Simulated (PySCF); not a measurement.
# Ways to converge the SCF of YCo (triplet)

Aim: find out which solver settings change the answer for YCo (triplet).

Computed with PySCF 2.14.0. Level: each script names its method and basis.

6 further runs of the same task are left out: 6 that didn't finish.

### 1 Where the work starts

YCo (triplet): 2 atoms, charge 0, spin multiplicity 3.

Bond lengths: Y1–Co2 2.282 Å.

### 2 The run that the others are compared with

The input, input.py:

```python
from pyscf import gto, scf, mp

mol = gto.M(
    atom='Y 0 0 0; Co 0 0 2.282',
    basis='3-21g',
    charge=0,
    spin=2,
    verbose=4,
)
mf = scf.UHF(mol)
mf.level_shift = 0.3
mf = mf.newton()
mf.kernel()
mp.MP2(mf, frozen=19).kernel()
mf.dip_moment()
print('orbital energies (hartree):', [e[max(0, n-3):n+3].round(4) for e, n in zip(mf.mo_energy, mol.nelec)])
```

On the command line:

```sh
python input.py
```

Its log is not repeated here.

In short: E(SCF) = -4690.105471 Eh, 9 macro-iterations, E(MP2) − E(SCF) = -0.26682 Eh, ⟨S²⟩ = 3.989, μ = 0.29 D (of the SCF density).

⟨S²⟩ = 3.99 against 2.00 for a pure state: the determinant is spin-contaminated. No relativity is included for the heavy element. The bond length is a typed value, not an optimised one. No search for the lowest state was made; open d or f shells can end in a higher solution. The triplet is typed in the script; nothing here shows that it is the ground state.

### 3 Level shift 1 hartree

Run 1 changes level shift: 0.3 hartree → 1 hartree.

Edit input.py of step 2 so:

```diff
@@ -10,3 +10,3 @@
 mf = scf.UHF(mol)
-mf.level_shift = 0.3
+mf.level_shift = 1.0
 mf = mf.newton()
```

On the command line:

```sh
python input.py
```

The log of the run:

```text
PySCF version 2.14.0

[INPUT] verbose = 4
[INPUT] num. atoms = 2
[INPUT] num. electrons = 66
[INPUT] charge = 0
[INPUT] spin (= nelec alpha-beta = 2S) = 2
[INPUT] symmetry False subgroup None
[INPUT] Mole.unit = angstrom
[INPUT] Symbol           X                Y                Z      unit          X                Y                Z       unit  Magmom
[INPUT]  1 Y      0.000000000000   0.000000000000   0.000000000000 AA    0.000000000000   0.000000000000   0.000000000000 Bohr   0.0
[INPUT]  2 Co     0.000000000000   0.000000000000   2.282000000000 AA    0.000000000000   0.000000000000   4.312355016257 Bohr   0.0

nuclear repulsion = 244.182122304452
number of shells = 25
number of NR pGTOs = 135
number of NR cGTOs = 63
basis = 3-21g
ecp = {}

******** <class 'pyscf.soscf.newton_ah.SecondOrderUHF'> ********
method = SecondOrderUHF
initial guess = minao
damping factor = 0
level_shift factor = 1.0
DIIS = <class 'pyscf.scf.diis.CDIIS'>
diis_start_cycle = 1
diis_space = 8
diis_damp = 0
SCF conv_tol = 1e-09
SCF conv_tol_grad = None
SCF max_cycles = 50
direct_scf = True
direct_scf_tol = 1e-13
number electrons alpha = 34  beta = 32
******** <class 'pyscf.scf.uhf.UHF'> Newton solver flags ********
SCF tol = 1e-09
conv_tol_grad = None
max. SCF cycles = 50
direct_scf = True
direct_scf_tol = 1e-13
max_cycle_inner = 12
max_stepsize = 0.05
ah_start_tol = 1e+09
ah_level_shift = 0
ah_conv_tol = 1e-12
ah_lindep = 1e-14
ah_start_cycle = 1
ah_max_cycle = 40
ah_grad_trust_region = 2.5
kf_interval = 4
kf_trust_region = 5
canonicalization = True
Set conv_tol_grad to 3.16228e-05

[... the frontier-level lines of each cycle are left out ...]

Initial guess E= -4666.75842395083  |g|= 4.79021
macro= 0  E= -4685.98502791683  delta_E= -19.2266  |g|= 3.45494  3 KF 15 JK
macro= 1  E= -4687.75553252544  delta_E= -1.7705  |g|= 2.02165  2 KF 14 JK
macro= 2  E= -4689.18815503594  delta_E= -1.43262  |g|= 1.06316  3 KF 15 JK
macro= 3  E= -4689.7835174285  delta_E= -0.595362  |g|= 0.41497  3 KF 16 JK
macro= 4  E= -4689.93173206829  delta_E= -0.148215  |g|= 0.154862  3 KF 18 JK
macro= 5  E= -4690.08080377333  delta_E= -0.149072  |g|= 0.107532  3 KF 19 JK
macro= 6  E= -4690.10461366379  delta_E= -0.0238099  |g|= 0.0218019  3 KF 13 JK
macro= 7  E= -4690.1054711127  delta_E= -0.000857449  |g|= 7.5604e-05  4 KF 20 JK
macro= 8  E= -4690.1054711127  delta_E= 0  |g|= 1.00359e-05  1 KF 2 JK
Canonicalize SCF orbitals
macro X = 9  E=-4690.1054711127  |g|= 1.00359e-05  total 26 KF 142 JK
converged SCF energy = -4690.1054711127  <S^2> = 3.9892248  2S+1 = 4.1178756

******** <class 'pyscf.mp.ump2.UMP2'> ********
nocc = (np.int64(15), np.int64(13)), nmo = (44, 44)
frozen orbitals 19
E(UMP2) = -4690.37229187209  E_corr = -0.266820759382489
E(SCS-UMP2) = -4690.34539359588  E_corr = -0.239922483176249
E_corr(same-spin) = -0.0926104939416205
E_corr(oppo-spin) = -0.174210265440868
Dipole moment(X, Y, Z, Debye): -0.00000,  0.00000, -0.28633
orbital energies (hartree): [array([-0.6375, -0.3292, -0.2093,  0.0035,  0.0092,  0.0432]), array([-0.3116, -0.2553, -0.181 , -0.001 ,  0.0119,  0.0374])]
```

Wall time 5.2 s (1 thread, shared host).

Outcome: E(SCF) = -4690.105471 Eh (no change), 9 macro-iterations, E(MP2) − E(SCF) = -0.26682 Eh, ⟨S²⟩ = 3.989, μ = 0.29 D (of the SCF density).

### 4 Initial guess mod_huckel

Run 2 changes initial guess: minao → mod_huckel.

Edit input.py of step 2 so:

```diff
@@ -10,2 +10,3 @@
 mf = scf.UHF(mol)
+mf.init_guess = 'mod_huckel'
 mf.level_shift = 0.3
```

On the command line:

```sh
python input.py
```

The log of the run:

```text
[... 22 set-up lines left out, the same as in an earlier log ...]
initial guess = mod_huckel
[... 1 set-up line left out, the same as in an earlier log ...]
level_shift factor = 0.3
[... 29 set-up lines left out, the same as in an earlier log ...]
Initial guess from on-the-fly Huckel, doi:10.1021/acs.jctc.8b01089,
employing the updated GWH rule from doi:10.1021/ja00480a005.
Spherically averaged atomic HF for {'Co', 'Y'}
[... 1 set-up line left out, the same as in an earlier log ...]
******** <class 'pyscf.scf.atom_hf.AtomSphAverageRHF'> ********
method = AtomSphAverageRHF
[... 2 set-up lines left out, the same as in an earlier log ...]
level_shift factor = 0
[... 9 set-up lines left out, the same as in an earlier log ...]
atom = Y
Set gradient conv threshold to 3.16228e-05
Initial guess from minao.
init E= -3311.14148414024
cycle= 1 E= -3315.47320511433  delta_E= -4.33  |g|=    0  |ddm|= 0.756
cycle= 2 E= -3315.47480326419  delta_E= -0.0016  |g|=    0  |ddm|= 0.173
cycle= 3 E= -3315.47485466725  delta_E= -5.14e-05  |g|=    0  |ddm|= 0.0677
cycle= 4 E= -3315.4748632926  delta_E= -8.63e-06  |g|=    0  |ddm|= 0.0407
cycle= 5 E= -3315.47486330203  delta_E= -9.43e-09  |g|=    0  |ddm|= 0.0014
cycle= 6 E= -3315.47486330203  delta_E= -4.55e-13  |g|=    0  |ddm|= 1.62e-05
Extra cycle  E= -3315.47486330203  delta_E= -3.18e-12  |g|=    0  |ddm|= 2.53e-06
Atomic HF for atom  Y  converged. SCF energy = -3315.47486330203

******** <class 'pyscf.scf.atom_hf.AtomSphAverageRHF'> ********
method = AtomSphAverageRHF
initial guess = minao
damping factor = 0
level_shift factor = 0
DIIS = <class 'pyscf.scf.diis.CDIIS'>
diis_start_cycle = 1
diis_space = 8
diis_damp = 0
SCF conv_tol = 1e-09
SCF conv_tol_grad = None
SCF max_cycles = 50
direct_scf = True
direct_scf_tol = 1e-13
atom = Co
Set gradient conv threshold to 3.16228e-05
Initial guess from minao.
init E= -1372.32145310791
cycle= 1 E= -1373.35386146964  delta_E= -1.03  |g|=    0  |ddm|= 0.546
cycle= 2 E= -1373.36008078905  delta_E= -0.00622  |g|=    0  |ddm|= 0.139
cycle= 3 E= -1373.3631972686  delta_E= -0.00312  |g|=    0  |ddm|= 0.0575
cycle= 4 E= -1373.36319933068  delta_E= -2.06e-06  |g|=    0  |ddm|= 0.00269
cycle= 5 E= -1373.36319933079  delta_E= -1.04e-10  |g|=    0  |ddm|= 1.47e-05
Extra cycle  E= -1373.36319933079  delta_E= 2.27e-13  |g|=    0  |ddm|= 7.58e-07
Atomic HF for atom  Co  converged. SCF energy = -1373.36319933079

[... the frontier-level lines of each cycle are left out ...]

Initial guess E= -4683.22263930019  |g|= 4.60694
macro= 0  E= -4689.11060268984  delta_E= -5.88796  |g|= 1.65549  3 KF 15 JK
macro= 1  E= -4689.69990894054  delta_E= -0.589306  |g|= 0.261827  3 KF 17 JK
macro= 2  E= -4689.9108326776  delta_E= -0.210924  |g|= 0.136908  3 KF 18 JK
macro= 3  E= -4690.00469168853  delta_E= -0.093859  |g|= 0.0548374  4 KF 21 JK
macro= 4  E= -4690.05479997825  delta_E= -0.0501083  |g|= 0.0358449  4 KF 22 JK
macro= 5  E= -4690.06131536929  delta_E= -0.00651539  |g|= 0.0192643  3 KF 12 JK
macro= 6  E= -4690.06278958227  delta_E= -0.00147421  |g|= 0.00723132  3 KF 12 JK
macro= 7  E= -4690.06281709139  delta_E= -2.75091e-05  |g|= 2.40327e-05  3 KF 16 JK
macro= 8  E= -4690.06281709138  delta_E= 1.00044e-11  |g|= 1.24871e-05  1 KF 2 JK
Canonicalize SCF orbitals
macro X = 9  E=-4690.06281709138  |g|= 1.24871e-05  total 28 KF 145 JK
converged SCF energy = -4690.06281709138  <S^2> = 3.9009289  2S+1 = 4.0747657

******** <class 'pyscf.mp.ump2.UMP2'> ********
nocc = (np.int64(15), np.int64(13)), nmo = (44, 44)
frozen orbitals 19
E(UMP2) = -4690.33909396324  E_corr = -0.276276871864841
E(SCS-UMP2) = -4690.31638685315  E_corr = -0.253569761770153
E_corr(same-spin) = -0.0899567128472954
E_corr(oppo-spin) = -0.186320159017546
Dipole moment(X, Y, Z, Debye): -0.00000,  0.00000, -0.09389
orbital energies (hartree): [array([-0.2519, -0.2519, -0.1738,  0.0101,  0.0101,  0.0399]), array([-0.5805, -0.5597, -0.2501,  0.0138,  0.0271,  0.0271])]
```

It took 5.5 s on 1 thread, shared host.

This run: E(SCF) = -4690.062817 Eh (+1.1607 eV from the base), 9 macro-iterations, E(MP2) − E(SCF) = -0.27628 Eh, ⟨S²⟩ = 3.901, μ = 0.09 D (of the SCF density).

⟨S²⟩ = 3.90 against 2.00 for a pure state: the determinant is spin-contaminated.

### 5 Side by side

| run | E(SCF) (hartree) | from base (eV) | cycles | gap, α spin (eV) | SCF dipole (D) | after the SCF |
| --- | --- | --- | --- | --- | --- | --- |
| base | -4690.105471 | 0 | 9 macro | 5.79 | 0.29 | MP2 correlation -7.261 eV, core frozen |
| level shift 1 hartree | -4690.105471 | 0.0000 | 9 macro | 5.79 | 0.29 | MP2 correlation -7.261 eV, core frozen |
| initial guess mod_huckel | -4690.062817 | +1.1607 | 9 macro | 5.00 | 0.09 | MP2 correlation -7.518 eV, core frozen |

Wall time on 1 thread, shared host, start-up included: base 5.2 s; level shift 1 hartree 5.2 s; initial guess mod_huckel 5.5 s.

Distance from each run's final energy (log10 hartree) by cycle:

| run | cycle 1 | cycle 2 | cycle 3 | cycle 5 | cycle 8 | cycle 12 |
| --- | --- | --- | --- | --- | --- | --- |
| base | 0.6 | 0.4 | 0.0 | -0.8 | < -11 | done |
| level shift 1 hartree | 0.6 | 0.4 | 0.0 | -0.8 | < -11 | done |
| initial guess mod_huckel | 0.0 | -0.4 | -0.8 | -2.1 | -11.0 | done |

**Reading.** No change of the SCF energy comes from level shift 1 hartree. With initial guess mod_huckel the SCF ends in another solution, 1.16 eV higher: the path to self-consistency decides the state here. The cycles with level shift 1 hartree repeat those of the base digit for digit, so the setting never acted.
